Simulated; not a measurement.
**Au (Gold) (100): surface energy and levels**

Aim: for Au (Gold), cut the (100) surface, relax it and get its surface energy and levels.

The COD entry's cell or inner coordinates are ideal or old and differ from later refinements, so a difference from it is no clean test against experiment.

Method: DFT r2SCAN, scalar-relativistic, plane waves, PAW.

1 further run of the same task is left out (set aside as unsound or not needed).

## 1. The starting structure

The structure is cubic, space group Fm-3m (No. 225). The conventional cell has a = 4.124 Å, b = 4.124 Å, c = 4.124 Å, α = 90.00°, β = 90.00°, γ = 90.00°. Au (site symmetry m-3m) has 12 Au at 2.92 Å as nearest neighbours.

As a file:

```cif
data_structure
_symmetry_space_group_name_H-M 'Fm-3m'
_symmetry_Int_Tables_number 225
_cell_length_a 4.1240
_cell_length_b 4.1240
_cell_length_c 4.1240
_cell_angle_alpha 90.000
_cell_angle_beta 90.000
_cell_angle_gamma 90.000
_cell_volume 70.14
loop_
_atom_site_label
_atom_site_type_symbol
_atom_site_symmetry_multiplicity
_atom_site_Wyckoff_symbol
_atom_site_fract_x
_atom_site_fract_y
_atom_site_fract_z
_atom_site_occupancy
Au1 Au 4 a 0.00000 0.00000 0.00000 1
```

This cell was relaxed beforehand with the same method: volume 17.53 Å³/atom, gap on the mesh none (metal).

## 2. The bulk in the cell of the plane

input.yaml

```yaml
crystal:
  lattice:
    - [2.9161274294, 0.0, 0.0]
    - [0.0, 2.9161274294, 0.0]
    - [1.4580637147, 1.4580637147, 2.0620134801]
  atoms:
    - { symbol: Au, position: [0.0, 0.0, 0.0] }
basis:
  ecutwfc: 500
kpoints:
  mp_grid: { grid: [12, 12, 17] }
hamiltonian:
  xc: r2scan
scf:
  occupations: { method: gaussian, width: 0.1 }
output:
  forces: true
  stress: true
  eigenvalues: true
```

Launch:

```bash
$ dft run input.yaml --threads 2 --pin off --max-ram 5120MiB --backend cpu --events-out ev --progress --plain --runs-dir out
```

The log of the run (excerpt; [...] marks lines left out):

```text
Warning: crystal.symmetry: narrowed to the stabiliser of the k-point mesh — unitary ops 48 → 4; excluded 44 operations that carry a point of the 12×12×17 mesh (shift [0, 0, 0]) off the mesh (the run samples exactly the mesh kpoints.mp_grid names, as under crystal.symmetry.detect: false, [...]
Warning: RAYON_NUM_THREADS=2 ignored (pool sized by the plan → 2); use --threads N
[...]
Pseudopotentials: kind: paw
Pseudopotential: Au, paw, valence charge 19, recommended cutoff 500 eV (meta_gga), Au.paw
Functional definition: r2SCAN
[...]
Crystal: 1 atoms, lattice volume = 17.535 Å³
Basis set: ecut = 500 eV, 459 PW (Γ), exchange–correlation on 96×96×96 points (64 copies of the dense FFT grid, shifted against one another)
Bands: 14, of which v1, the nominal top of the filled ones, is band 10 counted from 1 (9 counted from 0)
Symmetry: 4 space group operations
k-points: 667 of 2448
[...]
SCF iter   1: F=—  HF=-13163.513775 eV  |F-HF|=—  |Δ(HF+E_count)|=         —  Δρ=1.49e-2  dr2=4.00e-2  dr2_τ=2.99e-3  ethr=1.77e-3  ⟨swp⟩=4.8  Hψ=48230  notcnv=0
[...]
SCF iter   6: F=-13163.505626 eV  HF=-13163.505626 eV  |F-HF|=1.07e-9  |Δ(HF+E_count)|=   5.70e-8  Δρ=6.91e-6  dr2=6.02e-9  dr2_τ=3.58e-10  ethr=5.26e-10  ⟨swp⟩=6.4  Hψ=40973  notcnv=0
[...]
SCF converged after 6 iterations
Free energy (F): -13163.505626 eV
[...]
E sigma→0 (E₀):  -13163.504825 eV
Entropy (-TS):   -0.001602 eV (-1.602 meV/atom)
Fermi energy:    19.733329 eV
[...]
--- Forces (eV/Å), atoms counted from 1 ---
  atom   1  Au    -0.00000000    -0.00000000     0.00000000
[...]
--- Stress (GPa, compression-positive) ---
        0.508947      -0.191810      -0.227661
       -0.191810       0.508947      -0.227661
       -0.227661      -0.227661      -0.742896
  P = ⅓ Tr σ = 0.0917 GPa (0.917 kbar)
--- Band table (eV; the first three rows and the last of 667) ---
  k-point 0: bands = ["-87.8257", "-38.6027", "-38.5964", "-38.5953", "9.9369", "14.9044", "14.9059", "14.9107", "16.3624", "16.3667", "34.8918", "38.8341", "38.8364", "38.8368"]
[...]
```

It took 9.9 s on 2 threads of Arm Neoverse V1, shared host; peak memory 0.5 GiB.

The bulk reference has the slab's in-plane cell, mesh and smearing. Its energy with the smearing taken to zero: -13163.5048 eV/atom.

## 3. Cutting the (100) slab

Planes are indexed in the bulk's conventional cell (Fm-3m (No. 225)), a = 4.124 Å, b = 4.124 Å, c = 4.124 Å, α = 90.00°, β = 90.00°, γ = 90.00°.

The slab is a (100) slab, 12.4 Å thick as cut, with 15 Å of vacuum; its outer planes are Au (top) and Au (bottom).

The slab as cut. Its planes from the bottom up:

```
plane  atoms per cell  height over the lowest (Å)
    1              Au                        0.00
    2              Au                        2.06
    3              Au                        4.12
    4              Au                        6.19
    5              Au                        8.25
    6              Au                       10.31
    7              Au                       12.37
```

## 4. The slab as cut, atoms at the bulk's places

A dipole layer in the vacuum cancels the field that periodic copies would set up if the slab's two faces differ.

input.yaml

```yaml
crystal:
  lattice:
    - [2.9161274294, 0.0, 0.0]
    - [0.0, 2.9161274294, 0.0]
    - [0.0, 0.0, 27.3720808808]
  atoms:
    - { symbol: Au, position: [0.5, 0.5, 0.2740018208] }
    - { symbol: Au, position: [0.0, 0.0, 0.3493345472] }
    - { symbol: Au, position: [0.5, 0.5, 0.4246672736] }
    - { symbol: Au, position: [0.0, 0.0, 0.5] }
    - { symbol: Au, position: [0.5, 0.5, 0.5753327264] }
    - { symbol: Au, position: [0.0, 0.0, 0.6506654528] }
    - { symbol: Au, position: [0.5, 0.5, 0.7259981792] }
basis:
  ecutwfc: 500
kpoints:
  mp_grid: { grid: [12, 12, 1] }
hamiltonian:
  xc: r2scan
scf:
  occupations: { method: gaussian, width: 0.1 }
output:
  forces: true
  stress: true
  eigenvalues: true
  write_density: true
  write_potential: true
  elf: true
  volumetric_format: npy
efield:
  axis: 3
  dipole_correction: true
```

Launch:

```bash
$ dft run input.yaml --threads 2 --pin off --max-ram 5120MiB --backend cpu --events-out ev --progress --plain --runs-dir out
```

The log of the run:

```text
Warning: RAYON_NUM_THREADS=2 ignored (pool sized by the plan → 2); use --threads N
Engine: dft, aarch64-unknown-linux-gnu
Pseudopotentials: kind: paw
Pseudopotential: Au, paw, valence charge 19, recommended cutoff 500 eV (meta_gga), Au.paw
Functional definition: r2SCAN
  parameter k0 = 0.174
  parameter k1 = 0.065
  parameter a1 = 4.9479
  exchange = r2scan_x(k0 = k0, k1 = k1, a1 = a1)
  correlation = r2scan_c
Crystal: 7 atoms, lattice volume = 232.767 Å³
Basis set: ecut = 500 eV, 5947 PW (Γ), exchange–correlation on 96×96×800 points (64 copies of the dense FFT grid, shifted against one another)
Bands: 80, of which v1, the nominal top of the filled ones, is band 67 counted from 1 (66 counted from 0)
Symmetry: 8 space group operations
k-points: 28 of 144
Non-local potential: Au, projectors of the file, l = 0: 3, l = 1: 2, l = 2: 2, l = 3: 1
PAW form: soft (Blöchl's): semilocal exchange-correlation on the pseudo side does not see the compensation charge
PAW frozen core: Au, regenerated for the run's functional (the file was generated under x = pbe(κ = 0.804, μ = 0.2195149727645171), c = pbe(β = 0.06672455060314922))
PAW one-centre angular grid: Au, 590 points (default); XC on 160 Gauss nodes
Initial density: superposition of atomic densities (neutral atoms: chi_scale 0, normalization atom), corrected by the library's trained network
Initial wavefunctions: pseudopotential atomic-orbital guess
Functional: x = r2scan, c = r2scan; τ floored in thin density (d = 2e-4 eV/Å³)
SCF iter   1: F=—  HF=-92143.471437 eV  |F-HF|=—  |Δ(HF+E_count)|=         —  Δρ=1.08e-2  dr2=9.36e-1  dr2_τ=2.39e-2  ethr=1.77e-3  p=0.000 e·Å  D=3.64e-14 V/Å  ΔV_dip=-0.00 eV  dr2_dipole=1.41e-8  V_vac-E_F(+/−)=4.84/4.84 eV  ⟨swp⟩=7.0  Hψ=8994  notcnv=0  defer=53
efield: sawtooth ramp at fractional position 0.9500 (placed from the atoms, in the widest stretch of the axis that holds none; the zero of the levels goes with the place), width 0.1000; the density the first Hamiltonian is built on has a dipole p = 0.000 e·Å; the dipole correction subtracts the counter field D = 3.64e-14 V/Å, which shifts the + side's vacuum level by -0.00 eV against the − side's; the planar-averaged density in the ramp window peaks in size at 3.9e-5 e/Å³
preconditioner: auto → LDOS  [metal: Δε(μ)=0.073 eV  Ē_g=9.733 eV  σ=0.100 eV  W_gap=0.38  n_scr=64 (ndim 8)  ℏωp=21.4 eV  f_vac=0.436  D(μ)=2.75/eV (n_scr^D=12)  β→1.0]
SCF iter   2: F=—  HF=-92143.484704 eV  |F-HF|=—  |Δ(HF+E_count)|=   1.33e-2  Δρ=1.15e-2  dr2=2.82e-1  dr2_τ=3.93e-2  ethr=7.04e-4  p=0.000 e·Å  D=1.64e-5 V/Å  ΔV_dip=-0.00 eV  dr2_dipole=6.78e-7  V_vac-E_F(+/−)=4.98/4.98 eV  ⟨swp⟩=2.6  Hψ=3859  notcnv=0  defer=195
SCF iter   3: F=—  HF=-92143.405193 eV  |F-HF|=—  |Δ(HF+E_count)|=   7.95e-2  Δρ=9.84e-4  dr2=1.89e-2  dr2_τ=1.24e-3  ethr=2.12e-4  p=0.000 e·Å  D=2.80e-6 V/Å  ΔV_dip=-0.00 eV  dr2_dipole=5.64e-8  V_vac-E_F(+/−)=5.04/5.04 eV  ⟨swp⟩=2.9  Hψ=4475  notcnv=0  defer=195
SCF iter   4: F=—  HF=-92143.405026 eV  |F-HF|=—  |Δ(HF+E_count)|=   1.67e-4  Δρ=2.85e-4  dr2=9.75e-4  dr2_τ=3.25e-5  ethr=1.42e-5  p=-0.000 e·Å  D=-1.66e-6 V/Å  ΔV_dip=0.00 eV  dr2_dipole=4.92e-9  V_vac-E_F(+/−)=5.07/5.07 eV  ⟨swp⟩=2.0  Hψ=2670  notcnv=0  defer=195
SCF iter   5: F=—  HF=-92143.404994 eV  |F-HF|=—  |Δ(HF+E_count)|=   3.16e-5  Δρ=1.49e-4  dr2=5.43e-5  dr2_τ=8.69e-6  ethr=7.33e-7  p=0.000 e·Å  D=2.37e-7 V/Å  ΔV_dip=-0.00 eV  dr2_dipole=1.26e-9  V_vac-E_F(+/−)=5.08/5.08 eV  ⟨swp⟩=2.0  Hψ=3126  notcnv=0  defer=195
SCF iter   6: F=—  HF=-92143.404885 eV  |F-HF|=—  |Δ(HF+E_count)|=   1.10e-4  Δρ=2.10e-5  dr2=1.12e-6  dr2_τ=1.59e-7  ethr=4.08e-8  p=-0.000 e·Å  D=-2.30e-7 V/Å  ΔV_dip=0.00 eV  dr2_dipole=2.89e-11  V_vac-E_F(+/−)=5.07/5.07 eV  ⟨swp⟩=2.4  Hψ=3445  notcnv=0  defer=195
SCF iter   7: F=—  HF=-92143.404885 eV  |F-HF|=—  |Δ(HF+E_count)|=   4.77e-7  Δρ=7.48e-6  dr2=1.48e-7  dr2_τ=2.19e-8  ethr=7.52e-11  p=-0.000 e·Å  D=-9.55e-8 V/Å  ΔV_dip=0.00 eV  dr2_dipole=1.61e-12  V_vac-E_F(+/−)=5.07/5.07 eV  ⟨swp⟩=22.2  Hψ=21811  notcnv=0
SCF iter   8: F=-92143.404885 eV  HF=-92143.404885 eV  |F-HF|=3.58e-9  |Δ(HF+E_count)|=   7.28e-8  Δρ=2.57e-6  dr2=1.39e-8  dr2_τ=2.19e-9  ethr=7.52e-11  p=-0.000 e·Å  D=-6.55e-8 V/Å  ΔV_dip=0.00 eV  dr2_dipole=3.08e-14  V_vac-E_F(+/−)=5.07/5.07 eV  ⟨swp⟩=13.2  Hψ=16838  notcnv=0
SCF 1 converged in 8 iterations: F = -92143.404885 eV  dr2 = 1.39e-8
WARN: The output density's exchange-correlation potential varies sharply where the density is thin. Do not read a vacuum level from v_tot or v_xc, or from such a field of the output density. On a cell that repeats whose density bears no net charge and no dipole along the vacuum's axis use v_es (v_loc + v_h of the components); under efield.dipole_correction with no amplitude use v_es + v_field, which holds any external_charges[].barrier, or the levels of the report's work_function block, which leave it out; under a non-zero efield.amplitude the vacuum is tilted and has no level; on a cell that repeats and bears such a dipole with no correction it is tilted too, and efield.dipole_correction with no amplitude gives each side of its ramp a level where efield: is served; in a cell that repeats whose density bears a net charge (total_charge, or a fill off its count) it is curved and has none; of a slab under crystal.periodic whose density bears no net charge use v_es, which has a level on each side, short of where the two are joined; of another it falls or rises all the way out and has none; of a slab beside external_charges read slab_vacuum_level instead, which it has where they leave it neutral. The grid or the basis barely resolves most such structure, and the values can differ between equally converged runs; as a rule a tighter scf.convergence.dr2_threshold does not remove it. Where the density itself ripples (under the LDA too) a higher basis.ecutwfc lessens it. The files hold the spikes' plane waves up to the density's cutoff. Files: v_tot_of_output_density and the like, and their columns of v_z.tsv (output.write_potential); v_xc_of_output_density and the like, and their columns of v_comp_z.tsv (output.write_potential_components). Measured: with its Gaussian average of σ = 0.25 Å subtracted twice, the exchange-correlation potential is over 0.1 eV at 1526 of the grid points where the equally averaged density (valence and model cores) is under 1e-3 e/Å³, and 1.29 eV at the most among them, at an averaged density of 9.1e-9 e/Å³. The input density's (outcome.potential() and, of a run that writes arrays, v_tot and v_xc) is over 0.1 eV, so measured, at 100 points of its own thin density, 0.269 eV at the most. See output.write_potential in the manual, Limitations
SCF converged after 8 iterations
Free energy (F): -92143.404885 eV
Harris-Foulkes:  -92143.404885 eV  (|F-HF|=3.58e-9)
Internal energy: -92143.390765 eV  (E = F + TS)
E sigma→0 (E₀):  -92143.397825 eV
Entropy (-TS):   -0.014121 eV (-2.017 meV/atom)
Fermi energy:    7.966923 eV
Dipole field:    D = -0.000000 V/Å  (p = -0.000000 e·Å, saw-weighted, corrected)
Work function:   Φ+ = 5.0740 eV   Φ− = 5.0740 eV
Levels:          The Fermi level and band energies are counted from a zero that moves with the ramp; work functions are not
--- Per-component energies (eV) ---
  E_band       = -3209.755323
  E_kinetic    = 4235.127958
  E_local      = -207060.998102  (includes V_loc(G=0)·N_el)
  E_nonlocal   = 532.789839
  E_hartree    = 101854.289410
  E_xc         = -1522.864179
  E_vxc        = -2142.402994  (∫ρ·V_xc dr)
  E_paw        = -68120.004152  (= ΣΔE_a)
  E_vpaw       = -2629.682156  (= ΣTr[D̂ρ^β])
  E_aug_tail   = 0.005021  (compensation charges beyond the density's cutoff)
  E_vtau       = 146.832861  (kinetic-family band-sum trace: ∫τ·v_τ [+ j·A + Jᵃ·Aᵃ] dr)
  E_efield     = 0.000000  (sawtooth field / dipole correction)
  E_vefield    = 0.000000  (∫n·V_field dr)
  E_ewald      = 77939.497707
  E_core_change = -1.234266  (= ΣΔE_core)
  E_smearing   = -0.014121  (= −TS)
  E_closure    = -0.000000  (closes the sum)
  Σ components = -92143.404885   (vs F -92143.404885, Δ=0.00e0)
--- Forces (eV/Å), atoms counted from 1 ---
  atom   1  Au     0.00000000     0.00000000     0.12016097
  atom   2  Au    -0.00000000    -0.00000000    -0.08499909
  atom   3  Au    -0.00000000     0.00000000    -0.00948651
  atom   4  Au     0.00000000    -0.00000000     0.00000026
  atom   5  Au     0.00000000     0.00000000     0.00948642
  atom   6  Au     0.00000000     0.00000000     0.08499845
  atom   7  Au    -0.00000000    -0.00000000    -0.12016020
  max |Σ_I F_I| component: 2.85e-7 eV/Å
--- Stress (GPa, compression-positive) ---
       -2.002539      -0.000000       0.000000
       -0.000000      -2.002539      -0.000000
        0.000000      -0.000000      -0.513418
  P = ⅓ Tr σ = -1.5062 GPa (-15.062 kbar)
--- Band table (eV; the first three rows and the last of 28) ---
  k-point 0: bands = ["-99.5945", "-99.5790", "-99.5772", "-99.5257", "-99.5257", "-99.0570", "-99.0570", "-50.5460", "-50.4917", "-50.4363", "-50.4363", "-50.4352", "-50.4057", "-50.4057", "-50.3829", "-50.3829", "-50.3808", "-50.3632", "-50.3447", "-50.3447", "-50.3428", "-50.3428", "-49.8976", "-49.8976", "-49.8976", "-49.8976", "-49.8872", "-49.8872", "-1.5833", "-0.9201", "0.0157", "0.8992", "0.9619", "1.2328", "1.4352", "1.4991", "1.5318", "1.8703", "2.3034", "2.7163", "3.0366", "3.1528", "3.2640", "3.2640", "3.5994", "3.5994", "4.0477", "4.0859", "4.0859", "4.1253", "4.4872", "4.5720", "4.6676", "4.6771", "4.6771", "4.8463", "4.9277", "5.0825", "5.2898", "5.2898", "5.3511", "5.5899", "5.8058", "5.8058", "5.8420", "5.8584", "6.0676", "6.0676", "6.5388", "8.5072", "9.4448", "12.9341", "13.3771", "14.0848", "15.6392", "15.6989", "18.0472", "18.4091", "18.7709", "18.7709"]
  k-point 1: bands = ["-99.5942", "-99.5788", "-99.5771", "-99.5255", "-99.5255", "-99.0568", "-99.0567", "-50.5433", "-50.4935", "-50.4429", "-50.4398", "-50.4347", "-50.4052", "-50.4047", "-50.4000", "-50.3827", "-50.3716", "-50.3674", "-50.3505", "-50.3490", "-50.3445", "-50.3429", "-49.9049", "-49.9049", "-49.8971", "-49.8971", "-49.8866", "-49.8866", "-1.4235", "-0.7727", "0.1438", "1.0102", "1.0618", "1.3277", "1.5275", "1.5998", "1.6370", "1.9530", "2.3641", "2.7552", "3.0439", "3.2220", "3.2736", "3.3015", "3.5465", "3.6010", "3.6964", "4.0102", "4.0265", "4.3817", "4.4060", "4.4707", "4.5145", "4.6232", "4.6378", "4.8349", "5.0289", "5.0534", "5.1571", "5.1663", "5.4107", "5.5432", "5.6814", "5.7575", "5.7763", "5.8442", "5.9095", "6.0673", "7.0600", "8.8583", "9.9013", "13.0416", "13.5021", "14.1283", "15.5444", "15.7733", "17.8647", "17.9552", "18.3948", "19.0713"]
  k-point 2: bands = ["-99.5932", "-99.5780", "-99.5767", "-99.5249", "-99.5249", "-99.0561", "-99.0561", "-50.5366", "-50.5016", "-50.4615", "-50.4484", "-50.4300", "-50.4237", "-50.4082", "-50.4019", "-50.3825", "-50.3782", "-50.3723", "-50.3667", "-50.3587", "-50.3441", "-50.3430", "-49.9246", "-49.9246", "-49.8957", "-49.8957", "-49.8852", "-49.8852", "-0.9659", "-0.3683", "0.4524", "1.1986", "1.2597", "1.6674", "1.6988", "1.7745", "1.9593", "2.3316", "2.6541", "2.9186", "3.0040", "3.3864", "3.3985", "3.4019", "3.4206", "3.4600", "3.5868", "3.6128", "3.8750", "4.1595", "4.2262", "4.3952", "4.5519", "4.5937", "4.5998", "4.6505", "4.7734", "4.9383", "4.9951", "5.0265", "5.3253", "5.4484", "5.4711", "5.6245", "5.7857", "5.9761", "6.0006", "6.3654", "7.8766", "9.6575", "10.9664", "13.3005", "13.8654", "14.0587", "15.2112", "15.6117", "16.6981", "17.1581", "17.3357", "18.8360"]
  k-point 27: bands = ["-99.5853", "-99.5713", "-99.5713", "-99.5185", "-99.5185", "-99.0495", "-99.0495", "-50.5509", "-50.5509", "-50.5124", "-50.5124", "-50.4786", "-50.4786", "-50.4538", "-50.4419", "-50.4414", "-50.4384", "-50.4384", "-50.4327", "-50.4327", "-50.3879", "-50.3879", "-49.9967", "-49.9967", "-49.9967", "-49.9967", "-49.8735", "-49.8735", "1.0229", "1.0448", "1.2795", "1.2795", "1.4070", "1.4940", "1.6926", "1.6926", "1.7936", "2.2961", "2.3140", "2.3140", "2.4101", "3.1166", "3.1166", "4.0554", "4.0554", "4.6855", "4.8174", "5.0467", "5.0467", "5.1324", "5.3480", "5.5513", "5.6543", "5.7268", "5.8399", "5.8399", "6.1103", "6.1239", "6.1248", "6.1573", "6.1573", "6.6255", "6.6255", "9.7927", "9.7927", "11.0687", "11.0687", "12.6109", "12.6109", "12.9078", "12.9162", "13.2926", "13.3054", "13.6287", "13.7344", "13.8437", "14.2345", "14.2345", "15.7883", "15.7883"]
```

Wall time 78 s (2 threads of Arm Neoverse V1, shared host); peak memory 1.1 GiB.

From the log: work function 5.07 eV.

Density in a lattice plane of the grid's cell (edges 2.92 and 27.37 Å, at 0.500 of the third edge), which holds Au.

Ten even steps from '0' (0.00 e/Å³) to '9' (4.43 e/Å³):
```
000000
000000
000000
000000
004940
003830
000000
004940
004840
000000
004840
004940
000000
003830
004940
000000
000000
000000
000000
000000
```
Columns run along the first of these edges and rows up along the second, over one cell in 6 and 20 even steps from the bottom left corner. Atoms in the plane (fractional): Au at (0.50, 0.27), Au at (0.50, 0.42), Au at (0.50, 0.58), Au at (0.50, 0.73).

ELF in the same plane.

Values, 12 rows by 6 columns:
```
0.00 0.00 0.00 0.00 0.00 0.00
0.00 0.01 0.01 0.01 0.01 0.01
0.21 0.29 0.48 0.55 0.48 0.29
0.18 0.17 0.13 0.12 0.13 0.17
0.19 0.34 0.57 0.69 0.57 0.34
0.20 0.18 0.13 0.09 0.13 0.18
0.19 0.34 0.57 0.69 0.57 0.34
0.18 0.17 0.13 0.12 0.13 0.17
0.21 0.29 0.48 0.55 0.48 0.29
0.00 0.01 0.01 0.01 0.01 0.01
0.00 0.00 0.00 0.00 0.00 0.00
0.00 0.00 0.00 0.00 0.00 0.00
```
Columns run along the first of these edges and rows up along the second, over one cell in 6 and 12 even steps from the bottom left corner. Atoms in the plane (fractional): Au at (0.50, 0.27), Au at (0.50, 0.42), Au at (0.50, 0.58), Au at (0.50, 0.73).

Both are smooth fields of the valence electrons: close to the nuclei they are not physical.

[end of part 1 of 2]
